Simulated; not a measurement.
# InGaP2: sliding across a plane, part 2 of 3

This session takes InGaP2 and sets out to slide the crystal rigidly across a (0 0 -1) plane.

DFT LDA, scalar-relativistic, plane waves, PAW.

## Step 9: Point f = 0.667

input.yaml reads:

```yaml
crystal:
  lattice:
    - [-2.0273717651, -3.511510903, 0.0]
    - [2.0273717651, -3.511510903, 0.0]
    - [0.0, -4.6822486381, 19.9030283178]
  atoms:
    - { symbol: In, position: [0.8209930501, 0.8209930501, 0.268497] }
    - { symbol: In, position: [-0.0679069499, -0.0679069499, 0.6018303333] }
    - { symbol: In, position: [0.0431930501, 0.0431930501, 0.9351636667] }
    - { symbol: Ga, position: [0.4876617177, 0.4876617177, 0.768469] }
    - { symbol: Ga, position: [0.2654617177, 0.2654617177, 0.1018023333] }
    - { symbol: Ga, position: [0.3765617177, 0.3765617177, 0.4351356667] }
    - { symbol: P, position: [0.4080870725, 0.4080870725, 0.887825] }
    - { symbol: P, position: [0.1858870725, 0.1858870725, 0.2211583333] }
    - { symbol: P, position: [0.2969870725, 0.2969870725, 0.5544916667] }
    - { symbol: P, position: [0.7345147264, 0.7345147264, 0.398208] }
    - { symbol: P, position: [-0.1543852736, -0.1543852736, 0.7315413333] }
    - { symbol: P, position: [0.6234147264, 0.6234147264, 0.0648746667] }
basis:
  ecutwfc: 420
kpoints:
  mp_grid: { grid: [9, 9, 2] }
hamiltonian:
  xc: lda
scf:
  occupations: { method: gaussian, width: 0.03 }
output:
  forces: true
  stress: true
  eigenvalues: true
```

On the command line:

```bash
> dft run input.yaml --threads 2 --pin off --max-ram 5120MiB --backend cpu --events-out ev --progress --plain --runs-dir out
```

Standard output, shortened:

```text
[...]
SCF converged after 8 iterations
Free energy (F): -31850.242599 eV
[...]
E sigma→0 (E₀):  -31850.242550 eV
Entropy (-TS):   -0.000097 eV (-0.008 meV/atom)
Fermi energy:    6.513196 eV
[...]
--- Forces (eV/Å), atoms counted from 1 ---
  atom   1  In     0.00000000     0.00002413    -0.09417838
  atom   2  In     0.00000000    -0.00001222    -0.08630020
  atom   3  In     0.00000000     0.00037117     0.23336814
[...]
  atom   5  Ga     0.00000000     0.00049400     0.12822217
  atom   6  Ga     0.00000000     0.00013743    -0.04887966
  atom   7  P      0.00000000    -0.00023491     0.08677626
  atom   8  P      0.00000000    -0.00013233     0.16718385
[...]
--- Stress (GPa, compression-positive) ---
       -5.204111       0.000000       0.000000
        0.000000      -5.208362      -0.002439
        0.000000      -0.002439      -4.192193
  P = ⅓ Tr σ = -4.8682 GPa (-48.682 kbar)
--- Band table (eV; the first three rows and the last of 50) ---
[...]
```

Run time: 49 s. Hardware: 2 threads of Arm Neoverse V1, shared host; peak memory 0.93 GiB.

## Step 10: Changing settings: occupations.method fermi_dirac, occupations.width 0.025

Edit input.yaml of step 9 so:

```diff
@@ -25,6 +25,6 @@
 scf:
-  occupations: { method: gaussian, width: 0.03 }
+  occupations: { method: fermi_dirac, width: 0.025 }
 output:
   forces: true
+  eigenvalues: true
   stress: true
-  eigenvalues: true
```

On the command line:

```bash
> dft run input.yaml --threads 2 --pin off --max-ram 5120MiB --backend cpu --events-out ev --progress --plain --runs-dir out
```

Standard output, shortened:

```text
Warning: RAYON_NUM_THREADS=2 ignored (pool sized by the plan → 2); use --threads N
[...]
[... 5 set-up lines as earlier in the session ...]
[...]
Crystal: 12 atoms, lattice volume = 283.385 Å³
[...]
  atom   5  Ga     0.00000000     0.00124348     0.12386207
  atom   6  Ga     0.00000000     0.00042630    -0.04593441
  atom   7  P      0.00000000    -0.00048979     0.08613173
  atom   8  P      0.00000000    -0.00053345     0.16477341
[...]
--- Stress (GPa, compression-positive) ---
       -5.199793       0.000000       0.000000
        0.000000      -5.213441      -0.005863
        0.000000      -0.005863      -4.183511
  P = ⅓ Tr σ = -4.8656 GPa (-48.656 kbar)
--- Band table (eV; the first three rows and the last of 50) ---
[...]
```

It took 50 s on 2 threads of Arm Neoverse V1, shared host; peak memory 0.92 GiB.

| run | ending | energy change | pressure (GPa) | gap (eV) | force (eV/Å) | cycles | time |
| --- | --- | --- | --- | --- | --- | --- | --- |
| step 9 | converged | 0 | -4.9 | 0.08 | 0.47 | 8 | 49 s |
| variant | converged | 0.0 meV/atom (σ→0) | -4.9 | 0.09 | 0.47 | 8 | 50 s |

Changing the smearing leaves the energy as it was (0.0 meV/atom).

## Step 11: f = 0.833

input.yaml reads:

```yaml
crystal:
  lattice:
    - [-2.0273717651, -3.511510903, 0.0]
    - [2.0273717651, -3.511510903, 0.0]
    - [0.0, -5.852284071, 19.9030283178]
  atoms:
    - { symbol: In, position: [0.7762614499, 0.7762614499, 0.268497] }
    - { symbol: In, position: [-0.1681718834, -0.1681718834, 0.6018303333] }
    - { symbol: In, position: [-0.1126052168, -0.1126052168, 0.9351636667] }
    - { symbol: Ga, position: [0.3596347823, 0.3596347823, 0.768469] }
    - { symbol: Ga, position: [0.248501449, 0.248501449, 0.1018023333] }
    - { symbol: Ga, position: [0.3040681156, 0.3040681156, 0.4351356667] }
    - { symbol: P, position: [0.2601754275, 0.2601754275, 0.887825] }
    - { symbol: P, position: [0.1490420942, 0.1490420942, 0.2211583333] }
    - { symbol: P, position: [0.2046087608, 0.2046087608, 0.5544916667] }
    - { symbol: P, position: [0.6681732736, 0.6681732736, 0.398208] }
    - { symbol: P, position: [-0.2762600597, -0.2762600597, 0.7315413333] }
    - { symbol: P, position: [0.6126066069, 0.6126066069, 0.0648746667] }
basis:
  ecutwfc: 420
kpoints:
  mp_grid: { grid: [9, 9, 2] }
hamiltonian:
  xc: lda
scf:
  occupations: { method: gaussian, width: 0.03 }
output:
  forces: true
  stress: true
  eigenvalues: true
```

On the command line:

```bash
> dft run input.yaml --threads 2 --pin off --max-ram 5120MiB --backend cpu --events-out ev --progress --plain --runs-dir out
```

Standard output, shortened:

```text
Warning: RAYON_NUM_THREADS=2 ignored (pool sized by the plan → 2); use --threads N
[...]
[... 5 set-up lines as earlier in the session ...]
[...]
Crystal: 12 atoms, lattice volume = 283.385 Å³
[...]
  atom   5  Ga     0.00000000     0.28034827     0.08299881
  atom   6  Ga     0.00000000     0.00922320     0.00125767
  atom   7  P      0.00000000    -0.00024508     0.04857332
  atom   8  P      0.00000000    -0.14469478     0.09612583
[...]
--- Stress (GPa, compression-positive) ---
       -4.222290       0.000000       0.000000
        0.000000      -5.145956      -1.355441
        0.000000      -1.355441      -4.669977
  P = ⅓ Tr σ = -4.6794 GPa (-46.794 kbar)
--- Band table (eV; the first three rows and the last of 50) ---
[...]
```

Run time: 54 s. Hardware: 2 threads of Arm Neoverse V1, shared host; peak memory 0.94 GiB.

## Step 12: A run with other settings

Edit input.yaml of step 11 so:

```diff
@@ -26,5 +26,7 @@
   occupations: { method: gaussian, width: 0.03 }
+  conv_thr: 60
+  max_iter: 50
 output:
   forces: true
+  eigenvalues: true
   stress: true
-  eigenvalues: true
```

On the command line:

```bash
> dft run input.yaml --threads 2 --pin off --max-ram 5120MiB --backend cpu --events-out ev --progress --plain --runs-dir out
```

Standard output:

```text
Error: YAML parse error: error: line 27 column 3: unknown field `conv_thr`, expected one of max_iter, algorithm, n_extra_bands, self_checks, convergence, lower_state_search, omitted_lower_state_checks, lower_solution_reach, mixing, occupations, eigensolver, initial_density, exx
  --> <input>:27:3
   |
25 | scf:
26 |   occupations: { method: gaussian, width: 0.03 }
27 |   conv_thr: 60
   |   ^ unknown field `conv_thr`, expected one of max_iter, algorithm, n_extra_bands, self_checks, convergence, lower_state_search, omitted_lower_state_checks, lower_solution_reach, mixing, occupations, eigensolver, initial_density, exx
28 |   max_iter: 50
29 | output:
   |
```

Run time: 0.02 s. Hardware: 2 threads of Arm Neoverse V1, shared host; peak memory 0.021 GiB.

## Step 13: Reading the log

The run ended at the input check. Its message: «line 27 column 3: unknown field `conv_thr`, expected one of max_iter, algorithm, n_extra_bands, self_checks, convergence, ...»

In the input, scf.conv_thr is 60. The input holds a keyword that this program doesn't have at that place; such names come from other codes or other sections.

Fix: delete scf.conv_thr.

## Step 14: At f = 0.083

input.yaml reads:

```yaml
crystal:
  lattice:
    - [-2.0273717651, -3.511510903, 0.0]
    - [2.0273717651, -3.511510903, 0.0]
    - [0.0, -0.5850177165, 19.9030283178]
  atoms:
    - { symbol: In, position: [0.9776341999, 0.9776341999, 0.268497] }
    - { symbol: In, position: [0.2832008666, 0.2832008666, 0.6018303333] }
    - { symbol: In, position: [0.5887675332, 0.5887675332, 0.9351636667] }
    - { symbol: Ga, position: [0.9359865323, 0.9359865323, 0.768469] }
    - { symbol: Ga, position: [0.324853199, 0.324853199, 0.1018023333] }
    - { symbol: Ga, position: [0.6304198656, 0.6304198656, 0.4351356667] }
    - { symbol: P, position: [0.9260441775, 0.9260441775, 0.887825] }
    - { symbol: P, position: [0.3149108442, 0.3149108442, 0.2211583333] }
    - { symbol: P, position: [0.6204775108, 0.6204775108, 0.5544916667] }
    - { symbol: P, position: [0.9668292736, 0.9668292736, 0.398208] }
    - { symbol: P, position: [0.2723959403, 0.2723959403, 0.7315413333] }
    - { symbol: P, position: [0.6612626069, 0.6612626069, 0.0648746667] }
basis:
  ecutwfc: 420
kpoints:
  mp_grid: { grid: [9, 9, 2] }
hamiltonian:
  xc: lda
scf:
  occupations: { method: gaussian, width: 0.03 }
output:
  forces: true
  stress: true
  eigenvalues: true
```

On the command line:

```bash
> dft run input.yaml --threads 2 --pin off --max-ram 5120MiB --backend cpu --events-out ev --progress --plain --runs-dir out
```

Standard output, shortened:

```text
[...]
SCF converged after 8 iterations
Free energy (F): -31851.128775 eV
[...]
E sigma→0 (E₀):  -31851.128775 eV
Fermi energy:    6.566898 eV
[...]
--- Forces (eV/Å), atoms counted from 1 ---
  atom   1  In     0.00000000    -0.02575342    -0.00422833
  atom   2  In     0.00000000    -0.00965106    -0.00421966
  atom   3  In     0.00000000    -0.31777940     0.20115954
[...]
  atom   5  Ga     0.00000000    -0.07815074     0.06004484
  atom   6  Ga     0.00000000    -0.00569657     0.03218982
  atom   7  P      0.00000000    -0.04505898     0.01614867
  atom   8  P      0.00000000     0.08470269     0.04166052
[...]
--- Stress (GPa, compression-positive) ---
       -4.469032       0.000000       0.000000
        0.000000      -4.434274       0.977990
        0.000000       0.977990      -4.571249
  P = ⅓ Tr σ = -4.4915 GPa (-44.915 kbar)
--- Band table (eV; the first three rows and the last of 50) ---
[...]
```

Wall time 53 s (2 threads of Arm Neoverse V1, shared host); peak memory 0.93 GiB.

## Step 15: Changing settings: ecutrho_ratio 9

Edit input.yaml of step 14 so:

```diff
@@ -20,2 +20,3 @@
   ecutwfc: 420
+  ecutrho_ratio: 9
 kpoints:
@@ -28,3 +29,3 @@
   forces: true
+  eigenvalues: true
   stress: true
-  eigenvalues: true
```

On the command line:

```bash
> dft run input.yaml --threads 2 --pin off --max-ram 5120MiB --backend cpu --events-out ev --progress --plain --runs-dir out
```

Standard output, shortened:

```text
Warning: RAYON_NUM_THREADS=2 ignored (pool sized by the plan → 2); use --threads N
[...]
[... 5 set-up lines as earlier in the session ...]
[...]
Crystal: 12 atoms, lattice volume = 283.385 Å³
[...]
  atom   5  Ga     0.00000000    -0.07814958     0.06004560
  atom   6  Ga     0.00000000    -0.00569652     0.03219028
  atom   7  P      0.00000000    -0.04505916     0.01615337
  atom   8  P      0.00000000     0.08470275     0.04166479
[...]
--- Stress (GPa, compression-positive) ---
       -4.469030       0.000000       0.000000
        0.000000      -4.434270       0.977991
        0.000000       0.977991      -4.571255
  P = ⅓ Tr σ = -4.4915 GPa (-44.915 kbar)
--- Band table (eV; the first three rows and the last of 50) ---
[...]
```

Run time: 53 s. Hardware: 2 threads of Arm Neoverse V1, shared host; peak memory 1.1 GiB.

| run | ending | energy change | pressure (GPa) | gap (eV) | force (eV/Å) | cycles | time |
| --- | --- | --- | --- | --- | --- | --- | --- |
| step 14 | converged | 0 | -4.5 | 0.34 | 0.53 | 8 | 53 s |
| variant | converged | 0.0 meV/atom | -4.5 | 0.34 | 0.53 | 8 | 53 s |

The changed keys (ecutrho_ratio) make no visible difference here (energy 0.0 meV/atom).

## Step 16: At f = 0.250

input.yaml reads:

```yaml
crystal:
  lattice:
    - [-2.0273717651, -3.511510903, 0.0]
    - [2.0273717651, -3.511510903, 0.0]
    - [0.0, -1.7557554515, 19.9030283178]
  atoms:
    - { symbol: In, position: [0.93287575, 0.93287575, 0.268497] }
    - { symbol: In, position: [0.18287575, 0.18287575, 0.6018303333] }
    - { symbol: In, position: [0.43287575, 0.43287575, 0.9351636667] }
    - { symbol: Ga, position: [0.80788275, 0.80788275, 0.768469] }
    - { symbol: Ga, position: [0.30788275, 0.30788275, 0.1018023333] }
    - { symbol: Ga, position: [0.55788275, 0.55788275, 0.4351356667] }
    - { symbol: P, position: [0.77804375, 0.77804375, 0.887825] }
    - { symbol: P, position: [0.27804375, 0.27804375, 0.2211583333] }
    - { symbol: P, position: [0.52804375, 0.52804375, 0.5544916667] }
    - { symbol: P, position: [0.900448, 0.900448, 0.398208] }
    - { symbol: P, position: [0.150448, 0.150448, 0.7315413333] }
    - { symbol: P, position: [0.650448, 0.650448, 0.0648746667] }
basis:
  ecutwfc: 420
kpoints:
  mp_grid: { grid: [9, 9, 2] }
hamiltonian:
  xc: lda
scf:
  occupations: { method: gaussian, width: 0.03 }
output:
  forces: true
  stress: true
  eigenvalues: true
  write_density: true
  write_potential: true
  elf: true
  volumetric_format: npy
```

On the command line:

```bash
> dft run input.yaml --threads 2 --pin off --max-ram 5120MiB --backend cpu --events-out ev --progress --plain --runs-dir out
```

Standard output, shortened:

```text
[...]
SCF converged after 9 iterations
Free energy (F): -31850.218958 eV
[...]
E sigma→0 (E₀):  -31850.218956 eV
Entropy (-TS):   -0.000003 eV (-0.000 meV/atom)
Fermi energy:    6.523558 eV
[...]
--- Forces (eV/Å), atoms counted from 1 ---
  atom   1  In     0.00000000    -0.03652885    -0.07114903
  atom   2  In     0.00000000    -0.01974116    -0.06221879
  atom   3  In     0.00000000    -0.54774744     0.30147576
[...]
  atom   5  Ga     0.00000000    -0.04039746     0.16189959
  atom   6  Ga     0.00000000    -0.01008342    -0.02282484
  atom   7  P      0.00000000    -0.06953418    -0.06613868
  atom   8  P      0.00000000     0.12097786     0.16512461
[...]
--- Stress (GPa, compression-positive) ---
       -4.573292       0.000000       0.000000
        0.000000      -5.152763       1.748719
        0.000000       1.748719      -3.747168
  P = ⅓ Tr σ = -4.4911 GPa (-44.911 kbar)
--- Band table (eV; the first three rows and the last of 50) ---
[...]
```

Run time: 70 s. Hardware: 2 threads of Arm Neoverse V1, shared host; peak memory 0.92 GiB.

The maps below are laid out on this run's own conventional cell (a, b, c = 7.023, 4.055, 19.980 Å).

Density in a lattice plane of the grid's cell (edges 7.02 and 19.98 Å, at 0.000 of the third edge), which holds In and Ga and P.

Ten even steps from ' ' (0.02 e/Å³) to '@' (8.59 e/Å³):
```
        ==**    
        ....    
                
    ..          
  ----          
                
                
            **##
                
                
      --++      
                
                
..::            
====            
                
                
          %%@@  
                
                
```
Columns run along the first of these edges and rows up along the second, over one cell in 8 and 20 even steps from the bottom left corner. Atoms in the plane (fractional): In at (0.07, 0.27), In at (0.82, 0.60), In at (0.57, 0.94), Ga at (0.19, 0.77), Ga at (0.69, 0.10), Ga at (0.44, 0.44), P at (0.22, 0.89), P at (0.72, 0.22), P at (0.47, 0.55), P at (0.10, 0.40), P at (0.85, 0.73), P at (0.35, 0.06).

ELF in the same plane.

Values, 12 rows by 6 columns:
```
0.23 0.71 0.88 0.12 0.26 0.06
0.10 0.84 0.54 0.03 0.02 0.03
0.87 0.05 0.25 0.02 0.52 0.14
0.27 0.02 0.02 0.02 0.25 0.55
0.21 0.03 0.72 0.45 0.28 0.03
0.02 0.03 0.55 0.83 0.15 0.03
0.78 0.65 0.28 0.13 0.12 0.06
0.52 0.52 0.05 0.02 0.02 0.04
0.12 0.26 0.06 0.23 0.71 0.88
0.03 0.03 0.03 0.08 0.82 0.57
0.02 0.46 0.13 0.85 0.05 0.25
0.02 0.14 0.74 0.30 0.16 0.04
```
Columns run along the first of these edges and rows up along the second, over one cell in 6 and 12 even steps from the bottom left corner. Atoms in the plane (fractional): In at (0.07, 0.27), In at (0.82, 0.60), In at (0.57, 0.94), Ga at (0.19, 0.77), Ga at (0.69, 0.10), Ga at (0.44, 0.44), P at (0.22, 0.89), P at (0.72, 0.22), P at (0.47, 0.55), P at (0.10, 0.40), P at (0.85, 0.73), P at (0.35, 0.06).

Both are smooth fields of the valence electrons: close to the nuclei they are not physical.

The highest ELF values outside the cores: 0.91 on the P–Ga line, 0.9 Å from P; 0.91 on the P–In line, 0.8 Å from P; 0.90 in the shell around P, 0.7 Å from P.

[end of part 2 of 3]
